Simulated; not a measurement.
**W: rattled cells**

The task, for W: compute energies and forces of randomly disturbed cells.

The COD cell was measured well above room temperature, so it is larger than a cold one.

Program: an electronic-structure code. Level of theory: DFT PBE, scalar-relativistic, plane waves, PAW. These are calculated values, not measurements.

## Step 1: The system as given

The structure is cubic, space group Im-3m (No. 229). The conventional cell has a = 3.195 Å, b = 3.195 Å, c = 3.195 Å, α = 90.00°, β = 90.00°, γ = 90.00°. W (site symmetry m-3m) has 8 W at 2.77 Å as nearest neighbours.

As a file:

```xyz
8
Lattice="-3.1946 -3.1946 3.1946 -3.1946 3.1946 -3.1946 3.1946 -3.1946 -3.1946" Properties=species:S:1:pos:R:3 pbc="T T T"
W    -1.5973   -1.5973   -1.5973
W     0.0000    0.0000   -3.1946
W     0.0000   -3.1946    0.0000
W     1.5973   -1.5973   -1.5973
W    -3.1946    0.0000    0.0000
W    -1.5973    1.5973   -1.5973
W    -1.5973   -1.5973    1.5973
W     0.0000    0.0000    0.0000
```

No relaxation comes first: the listed cell is the starting point.

## Step 2: Zero of energy

The cell is repeated 8 times, 8 atoms in all. The reference gives a free energy of -83078.6181 eV, pressure -3.10 GPa, largest force 0.000 eV/Å and gap on the mesh none (metal). It was computed beforehand with the settings of the runs below.

## Step 3: The scan: rattled cells

All atoms are moved at random with no net shift, in some cells together with a random strain.

## Step 4: At rms move = 0.040 Å

The input, input.yaml:

```yaml
crystal:
  lattice:
    - [-3.2259459439, -3.2320305879, 3.2134941984]
    - [-3.1969393527, 3.2374395113, -3.1790786837]
    - [3.2313548673, -3.1956979351, -3.1717526222]
  atoms:
    - { symbol: W, position: [0.4952047997, 0.4937053932, 0.4987356666] }
    - { symbol: W, position: [-0.0007726356, 0.5020687274, 0.5034272934] }
    - { symbol: W, position: [0.4987778805, 0.001733039, 0.4948632921] }
    - { symbol: W, position: [0.0073105723, 0.005437117, 0.5033050546] }
    - { symbol: W, position: [0.4888374355, 0.4891136619, -0.0084171211] }
    - { symbol: W, position: [0.0115014838, 0.5140815466, 0.0107861786] }
    - { symbol: W, position: [0.4987640915, -0.0049572233, -0.0007331988] }
    - { symbol: W, position: [0.0003763723, -0.0011822619, -0.0019671654] }
basis:
  ecutwfc: 420
kpoints:
  mp_grid: { grid: [10, 10, 10] }
hamiltonian:
  xc: pbe
scf:
  occupations: { method: gaussian, width: 0.15 }
output:
  forces: true
  stress: true
  eigenvalues: true
```

Run with:

```bash
$ dft run input.yaml --threads 2 --pin off --max-ram 5120MiB --backend cpu --events-out ev --progress --plain --runs-dir out
```

Standard output:

```text
Warning: RAYON_NUM_THREADS=2 ignored (pool sized by the plan → 2); use --threads N
Engine: dft, x86_64-unknown-linux-gnu
Pseudopotentials: kind: paw
Pseudopotential: W, paw, valence charge 14, recommended cutoff 420 eV (normal), W.paw
Functional definition: PBE
  parameter kappa = 0.804
  parameter beta = 0.06672455060314922
  exchange = pbe_x(kappa = kappa, mu = beta*pi^2/3)
  correlation = pbe_c(beta = beta)
Crystal: 8 atoms, lattice volume = 131.086 Å³
Basis set: ecut = 420 eV, 2561 PW (Γ), exchange–correlation on 80×80×80 points (8 copies of the dense FFT grid, shifted against one another)
Bands: 68, of which v1, the nominal top of the filled ones, is band 56 counted from 1 (55 counted from 0)
Symmetry: 1 space group operations
Space group: P1 (ITA 1), of the structure as read, at distance tolerance 5.1e-5 Å
k-points: 504 of 1000 (time reversal used)
Non-local potential: W, projectors of the file, l = 0: 3, l = 1: 2, l = 2: 2, l = 3: 1
PAW form: soft (Blöchl's): semilocal exchange-correlation on the pseudo side does not see the compensation charge
PAW one-centre angular grid: W, 590 points (default); XC on 64 Gauss nodes
Initial density: superposition of atomic densities (neutral atoms: chi_scale 0, normalization atom), corrected by the library's trained network
Initial wavefunctions: pseudopotential atomic-orbital guess
Functional: x = pbe(κ = 0.804, μ = 0.2195149727645171), c = pbe(β = 0.06672455060314922)
SCF iter   1: F=—  HF=-83078.445149 eV  |F-HF|=—  |Δ(HF+E_count)|=         —  Δρ=1.84e-3  dr2=2.13e-3  ethr=1.77e-3  ⟨swp⟩=4.2  Hψ=122419  notcnv=0
preconditioner: auto → Kerker (q_TF=auto, 2.658 Å⁻¹)  [metal: Δε(μ)=0.003 eV  Ē_g=5.071 eV  σ=0.150 eV  W_gap=0.01  n_scr=42 (ndim 8)  ℏωp=22.5 eV  f_vac=0.000  D(μ)=3.00/eV (n_scr^D=18)]
SCF iter   2: F=—  HF=-83078.444554 eV  |F-HF|=—  |Δ(HF+E_count)|=   5.95e-4  Δρ=1.09e-3  dr2=8.43e-4  ethr=1.90e-6  ⟨swp⟩=2.0  Hψ=68044  notcnv=0
SCF iter   3: F=—  HF=-83078.444717 eV  |F-HF|=—  |Δ(HF+E_count)|=   1.63e-4  Δρ=1.43e-4  dr2=1.50e-5  ethr=7.53e-7  ⟨swp⟩=2.7  Hψ=59328  notcnv=0
SCF iter   4: F=—  HF=-83078.444714 eV  |F-HF|=—  |Δ(HF+E_count)|=   3.16e-6  Δρ=2.83e-5  dr2=1.25e-6  ethr=1.34e-8  ⟨swp⟩=2.2  Hψ=56506  notcnv=0
iter 5 did not close the SCF: its close was put off for the readings that it lacked (scf_convergence_deferred on its scf_iter line)
SCF iter   5: F=-83078.444714 eV  HF=-83078.444714 eV  |F-HF|=2.76e-8  |Δ(HF+E_count)|=   1.63e-7  Δρ=5.45e-6  dr2=5.02e-8  ethr=1.12e-9  ⟨swp⟩=2.0  Hψ=44432  notcnv=0
SCF iter   6: F=-83078.444714 eV  HF=-83078.444714 eV  |F-HF|=7.71e-10  |Δ(HF+E_count)|=   9.24e-9  Δρ=1.04e-6  dr2=1.40e-9  ethr=4.48e-11  ⟨swp⟩=6.4  Hψ=125263  notcnv=0
SCF 1 converged in 6 iterations: F = -83078.444714 eV  dr2 = 1.40e-9
SCF converged after 6 iterations
Free energy (F): -83078.444714 eV
Harris-Foulkes:  -83078.444714 eV  (|F-HF|=7.71e-10)
Internal energy: -83078.411031 eV  (E = F + TS)
E sigma→0 (E₀):  -83078.427872 eV
Entropy (-TS):   -0.033683 eV (-4.210 meV/atom)
Fermi energy:    21.810451 eV
--- Per-component energies (eV) ---
  E_band       = -742.047252
  E_kinetic    = 3590.456557
  E_local      = -4984.820715  (includes V_loc(G=0)·N_el)
  E_nonlocal   = 1.802663
  E_hartree    = 1777.716791
  E_xc         = -2132.643255
  E_vxc        = -1906.492650  (∫ρ·V_xc dr)
  E_paw        = -68498.666080  (= ΣΔE_a)
  E_vpaw       = -998.425204  (= ΣTr[D̂ρ^β])
  E_aug_tail   = -0.000484  (compensation charges beyond the density's cutoff)
  E_ewald      = -12832.256507
  E_smearing   = -0.033683  (= −TS)
  E_closure    = 0.000000  (closes the sum)
  Σ components = -83078.444714   (vs F -83078.444714, Δ=0.00e0)
--- Forces (eV/Å), atoms counted from 1 ---
  atom   1  W     -0.68918739     0.05833010    -0.14626484
  atom   2  W     -0.11248607     0.22464517     0.33079294
  atom   3  W      0.09695163    -0.84959683    -0.09330353
  atom   4  W      0.81870782     0.49579132     0.06580721
  atom   5  W     -0.76328497    -0.75376192    -0.41551000
  atom   6  W      1.03520019     0.48077662     0.60022265
  atom   7  W     -0.58643389     0.03916635    -0.01409278
  atom   8  W      0.20053264     0.30464940    -0.32765173
  max |Σ_I F_I| component: 2.02e-7 eV/Å
--- Stress (GPa, compression-positive) ---
       -4.857889       0.372890       1.602515
        0.372890      -5.414172       1.844641
        1.602515       1.844641      -1.559239
  P = ⅓ Tr σ = -3.9438 GPa (-39.438 kbar)
--- Band table (eV; the first three rows and the last of 504) ---
  k-point 0: bands = ["-52.3623", "-52.2519", "-52.2473", "-52.2465", "-52.2432", "-52.2411", "-52.2335", "-52.1553", "-17.1878", "-17.1802", "-17.1794", "-17.1724", "-17.1596", "-17.1578", "-16.8619", "-16.8299", "-16.7866", "-16.4169", "-16.4112", "-16.3803", "-16.3756", "-16.3746", "-16.3685", "-16.0308", "-16.0292", "-16.0258", "-16.0133", "-16.0100", "-16.0045", "-16.0007", "-15.9909", "-15.9719", "12.3438", "15.7110", "15.7184", "15.7190", "15.7242", "15.7354", "15.7436", "16.1927", "16.2227", "18.2803", "18.2922", "18.3398", "18.3653", "18.4614", "18.4722", "20.3913", "20.6595", "20.7357", "22.2917", "22.2989", "22.3155", "22.3308", "22.4813", "22.4976", "23.6911", "23.7295", "23.7830", "23.8248", "23.8633", "23.9644", "23.9918", "24.0557", "24.6764", "24.6979", "24.7164", "24.7323"]
  k-point 1: bands = ["-52.3593", "-52.2509", "-52.2471", "-52.2465", "-52.2433", "-52.2423", "-52.2341", "-52.1575", "-17.1676", "-17.1631", "-17.1574", "-17.1556", "-17.1490", "-17.1429", "-16.8454", "-16.8247", "-16.7877", "-16.4221", "-16.4062", "-16.3877", "-16.3828", "-16.3788", "-16.3737", "-16.0407", "-16.0353", "-16.0285", "-16.0265", "-16.0227", "-16.0213", "-16.0157", "-16.0080", "-15.9944", "12.4629", "15.7492", "15.8022", "15.8080", "15.8094", "15.8224", "15.8316", "16.2673", "16.3054", "18.3191", "18.3753", "18.4044", "18.4160", "18.4967", "18.5055", "20.4529", "20.6774", "20.6872", "21.8376", "21.9804", "22.0007", "22.0238", "22.1193", "22.1636", "23.6634", "23.6931", "23.7182", "23.7904", "23.8118", "23.8643", "23.9396", "23.9813", "24.6514", "24.7889", "24.8182", "24.8494"]
  k-point 2: bands = ["-52.3506", "-52.2534", "-52.2477", "-52.2464", "-52.2436", "-52.2424", "-52.2332", "-52.1641", "-17.1264", "-17.1181", "-17.1145", "-17.1109", "-17.0978", "-17.0780", "-16.8371", "-16.8025", "-16.7586", "-16.4463", "-16.4113", "-16.4100", "-16.4024", "-16.3924", "-16.3661", "-16.1078", "-16.0826", "-16.0718", "-16.0571", "-16.0543", "-16.0478", "-16.0428", "-16.0273", "-16.0216", "12.8101", "15.7517", "16.0555", "16.0620", "16.0649", "16.0818", "16.1315", "16.4752", "16.5557", "18.4255", "18.4722", "18.5427", "18.5785", "18.5994", "18.7645", "20.3726", "20.5902", "20.9278", "20.9505", "21.2621", "21.2797", "21.3354", "21.3707", "21.4410", "23.0701", "23.5258", "23.5934", "23.6303", "23.7211", "23.8329", "23.8731", "23.9322", "24.5294", "24.7426", "24.9069", "24.9480"]
  k-point 503: bands = ["-52.2663", "-52.2574", "-52.2549", "-52.2534", "-52.2496", "-52.2369", "-52.2331", "-52.2310", "-16.7067", "-16.6920", "-16.6723", "-16.6534", "-16.6355", "-16.6267", "-16.6124", "-16.5947", "-16.5860", "-16.5691", "-16.5492", "-16.5430", "-16.4783", "-16.4478", "-16.4301", "-16.4156", "-16.4133", "-16.4049", "-16.3993", "-16.3907", "-16.3839", "-16.3666", "-16.3578", "-16.3205", "16.5532", "16.6193", "16.6305", "16.6939", "16.7031", "16.7245", "18.7655", "18.8045", "18.8307", "18.8591", "18.9004", "18.9616", "19.0035", "19.0860", "19.1499", "19.1589", "19.2595", "19.2818", "21.0970", "21.1578", "21.1755", "21.2010", "21.2133", "21.2199", "21.2566", "21.2784", "21.3054", "21.3703", "21.4401", "21.5912", "22.8451", "22.9840", "23.0945", "23.1365", "23.1922", "23.4633"]
```

It took 5 min on 2 threads of Intel Xeon at 2.50GHz (Skylake/Cascade Lake), shared host; peak memory 2.7 GiB.

## Step 5: At rms move = 0.050 Å

The input, input.yaml:

```yaml
crystal:
  lattice:
    - [-3.1559526584, -3.1353255703, 3.1065416315]
    - [-3.1848013639, 3.1708733105, -3.0998425967]
    - [3.1915003986, -3.2195071134, -3.1551754344]
  atoms:
    - { symbol: W, position: [0.4907579089, 0.5009487775, 0.4896890963] }
    - { symbol: W, position: [0.0108371337, 0.5090116194, 0.4987608564] }
    - { symbol: W, position: [0.5065295993, 0.005979179, 0.5036851017] }
    - { symbol: W, position: [0.0031834866, 0.0001267234, 0.5058683183] }
    - { symbol: W, position: [0.5063793953, 0.5068431071, 0.0039958288] }
    - { symbol: W, position: [-0.0038878803, 0.4961533699, -0.0020254535] }
    - { symbol: W, position: [0.4961622328, -0.0110656618, 0.0034311419] }
    - { symbol: W, position: [-0.0099618763, -0.0079971145, -0.00340489] }
basis:
  ecutwfc: 420
kpoints:
  mp_grid: { grid: [10, 10, 10] }
hamiltonian:
  xc: pbe
scf:
  occupations: { method: gaussian, width: 0.15 }
output:
  forces: true
  stress: true
  eigenvalues: true
```

Run with:

```bash
$ dft run input.yaml --threads 2 --pin off --max-ram 5120MiB --backend cpu --events-out ev --progress --plain --runs-dir out
```

Standard output:

```text
Warning: RAYON_NUM_THREADS=2 ignored (pool sized by the plan → 2); use --threads N
[... 8 set-up lines as earlier in the session ...]
Crystal: 8 atoms, lattice volume = 126.010 Å³
Basis set: ecut = 420 eV, 2465 PW (Γ), exchange–correlation on 80×80×80 points (8 copies of the dense FFT grid, shifted against one another)
Bands: 68, of which v1, the nominal top of the filled ones, is band 56 counted from 1 (55 counted from 0)
[... 1 set-up line as earlier in the session ...]
Space group: P1 (ITA 1), of the structure as read, at distance tolerance 5.0e-5 Å
k-points: 504 of 1000 (time reversal used)
[... 6 set-up lines as earlier in the session ...]
SCF iter   1: F=—  HF=-83078.338464 eV  |F-HF|=—  |Δ(HF+E_count)|=         —  Δρ=2.05e-3  dr2=2.42e-3  ethr=1.77e-3  ⟨swp⟩=4.3  Hψ=123807  notcnv=0
preconditioner: auto → Kerker (q_TF=auto, 2.675 Å⁻¹)  [metal: Δε(μ)=0.003 eV  Ē_g=5.282 eV  σ=0.150 eV  W_gap=0.01  n_scr=42 (ndim 8)  ℏωp=22.9 eV  f_vac=0.000  D(μ)=3.26/eV (n_scr^D=18)]
SCF iter   2: F=—  HF=-83078.337788 eV  |F-HF|=—  |Δ(HF+E_count)|=   6.76e-4  Δρ=1.20e-3  dr2=9.28e-4  ethr=2.16e-6  ⟨swp⟩=2.0  Hψ=67715  notcnv=0
SCF iter   3: F=—  HF=-83078.337900 eV  |F-HF|=—  |Δ(HF+E_count)|=   1.11e-4  Δρ=1.48e-4  dr2=1.50e-5  ethr=8.28e-7  ⟨swp⟩=2.7  Hψ=60809  notcnv=0
SCF iter   4: F=—  HF=-83078.337897 eV  |F-HF|=—  |Δ(HF+E_count)|=   3.08e-6  Δρ=3.02e-5  dr2=1.13e-6  ethr=1.34e-8  ⟨swp⟩=2.1  Hψ=56089  notcnv=0
iter 5 did not close the SCF: its close was put off for the readings that it lacked (scf_convergence_deferred on its scf_iter line)
SCF iter   5: F=-83078.337896 eV  HF=-83078.337896 eV  |F-HF|=1.12e-8  |Δ(HF+E_count)|=   1.55e-7  Δρ=5.34e-6  dr2=3.00e-8  ethr=1.01e-9  ⟨swp⟩=2.0  Hψ=44423  notcnv=0
SCF iter   6: F=-83078.337896 eV  HF=-83078.337896 eV  |F-HF|=4.80e-10  |Δ(HF+E_count)|=   2.21e-9  Δρ=9.32e-7  dr2=9.65e-10  ethr=2.68e-11  ⟨swp⟩=6.5  Hψ=122449  notcnv=0
SCF 1 converged in 6 iterations: F = -83078.337896 eV  dr2 = 9.65e-10
SCF converged after 6 iterations
Free energy (F): -83078.337896 eV
Harris-Foulkes:  -83078.337896 eV  (|F-HF|=4.80e-10)
Internal energy: -83078.301198 eV  (E = F + TS)
E sigma→0 (E₀):  -83078.319547 eV
Entropy (-TS):   -0.036699 eV (-4.587 meV/atom)
Fermi energy:    22.801109 eV
--- Per-component energies (eV) ---
  E_band       = -633.207088
  E_kinetic    = 3606.701961
  E_local      = -4765.262091  (includes V_loc(G=0)·N_el)
  E_nonlocal   = 3.344867
  E_hartree    = 1717.938660
  E_xc         = -2138.219590
  E_vxc        = -1913.887161  (∫ρ·V_xc dr)
  E_paw        = -68500.110618  (= ΣΔE_a)
  E_vpaw       = -999.980792  (= ΣTr[D̂ρ^β])
  E_aug_tail   = -0.000475  (compensation charges beyond the density's cutoff)
  E_ewald      = -13002.693911
  E_smearing   = -0.036699  (= −TS)
  E_closure    = 0.000000  (closes the sum)
  Σ components = -83078.337896   (vs F -83078.337896, Δ=0.00e0)
--- Forces (eV/Å), atoms counted from 1 ---
  atom   1  W      0.02180670    -1.12917077     0.41505789
  atom   2  W      1.41868730     0.17394479    -0.16817783
  atom   3  W      0.21960709     0.38628029    -0.17343804
  atom   4  W     -0.50550922     0.18749716    -0.05821199
  atom   5  W      0.89524677     0.07152340     0.53792023
  atom   6  W     -0.30930144     0.13012623     0.03400787
  atom   7  W     -1.06082091     0.55410016    -0.61980638
  atom   8  W     -0.67971629    -0.37430091     0.03264778
  max |Σ_I F_I| component: 4.45e-7 eV/Å
--- Stress (GPa, compression-positive) ---
        7.268230       1.773511       0.318896
        1.773511       6.413647      -2.414548
        0.318896      -2.414548      11.831541
  P = ⅓ Tr σ = 8.5045 GPa (85.045 kbar)
--- Band table (eV; the first three rows and the last of 504) ---
  k-point 0: bands = ["-51.3118", "-51.1821", "-51.1756", "-51.1727", "-51.1683", "-51.1632", "-51.1594", "-51.0648", "-16.2467", "-16.2435", "-16.2265", "-16.2245", "-16.2188", "-16.2099", "-15.8729", "-15.8291", "-15.7810", "-15.3649", "-15.3472", "-15.3361", "-15.3305", "-15.3055", "-15.2956", "-14.9345", "-14.9196", "-14.9119", "-14.9094", "-14.9063", "-14.8961", "-14.8887", "-14.8800", "-14.8650", "13.1242", "16.4584", "16.4665", "16.4732", "16.4755", "16.4787", "16.4856", "16.8817", "16.9135", "19.0909", "19.1003", "19.1026", "19.1887", "19.2717", "19.3346", "21.3343", "21.5089", "21.7421", "23.3182", "23.4019", "23.4974", "23.5257", "23.5629", "23.6675", "24.7216", "24.8450", "24.8743", "24.9324", "25.0255", "25.0596", "25.0947", "25.1624", "25.7452", "25.8480", "25.9421", "25.9958"]
  k-point 1: bands = ["-51.3086", "-51.1840", "-51.1769", "-51.1728", "-51.1698", "-51.1613", "-51.1573", "-51.0672", "-16.2369", "-16.2282", "-16.2119", "-16.2095", "-16.1995", "-16.1805", "-15.8767", "-15.8220", "-15.7638", "-15.3767", "-15.3622", "-15.3496", "-15.3290", "-15.2992", "-15.2958", "-14.9624", "-14.9419", "-14.9248", "-14.9213", "-14.9159", "-14.9092", "-14.8971", "-14.8837", "-14.8664", "13.2453", "16.4722", "16.5343", "16.5518", "16.5801", "16.5902", "16.5949", "16.9570", "16.9997", "19.1155", "19.1397", "19.1485", "19.2936", "19.3092", "19.3710", "21.2721", "21.5041", "21.8220", "22.9582", "23.0361", "23.0972", "23.1190", "23.2237", "23.2560", "24.5774", "24.7191", "24.8524", "24.8843", "24.9913", "25.0335", "25.1045", "25.1525", "25.8641", "26.0288", "26.0619", "26.1007"]
  k-point 2: bands = ["-51.2992", "-51.1922", "-51.1785", "-51.1734", "-51.1716", "-51.1582", "-51.1510", "-51.0740", "-16.2099", "-16.1837", "-16.1685", "-16.1650", "-16.1501", "-16.0954", "-15.8987", "-15.7933", "-15.7109", "-15.4102", "-15.4046", "-15.3753", "-15.3454", "-15.3070", "-15.2705", "-15.0532", "-15.0071", "-14.9570", "-14.9488", "-14.9431", "-14.9388", "-14.9263", "-14.8842", "-14.8690", "13.5976", "16.4786", "16.7756", "16.8053", "16.8607", "16.8812", "16.8897", "17.1581", "17.2699", "19.1927", "19.2389", "19.2762", "19.3721", "19.4364", "19.6736", "21.0793", "21.4147", "22.0625", "22.1191", "22.1980", "22.2704", "22.3446", "22.4870", "22.5354", "23.9305", "24.6674", "24.6838", "24.8088", "24.8952", "24.9711", "25.0658", "25.1583", "25.8586", "25.9115", "26.0032", "26.1141"]
  k-point 503: bands = ["-51.1963", "-51.1905", "-51.1879", "-51.1795", "-51.1748", "-51.1662", "-51.1538", "-51.1512", "-15.6929", "-15.6714", "-15.6532", "-15.6437", "-15.6324", "-15.6162", "-15.5950", "-15.5855", "-15.5709", "-15.5662", "-15.5238", "-15.5134", "-15.4298", "-15.4003", "-15.3899", "-15.3762", "-15.3609", "-15.3563", "-15.3257", "-15.3134", "-15.3101", "-15.2990", "-15.2866", "-15.2491", "17.4845", "17.5173", "17.5308", "17.5842", "17.6373", "17.6564", "19.6299", "19.6581", "19.7306", "19.7527", "19.7752", "19.8192", "19.8376", "19.9308", "19.9499", "20.0075", "20.0501", "20.1504", "21.9689", "21.9957", "22.1182", "22.1530", "22.2220", "22.2296", "22.3107", "22.3265", "22.3416", "22.3695", "22.4521", "22.5024", "23.8944", "24.0596", "24.1180", "24.2629", "24.3216", "24.4887"]
```

It took 5 min on 2 threads of Intel Xeon at 2.50GHz (Skylake/Cascade Lake), shared host; peak memory 2.7 GiB.

(Continued in part 2 of 2.)
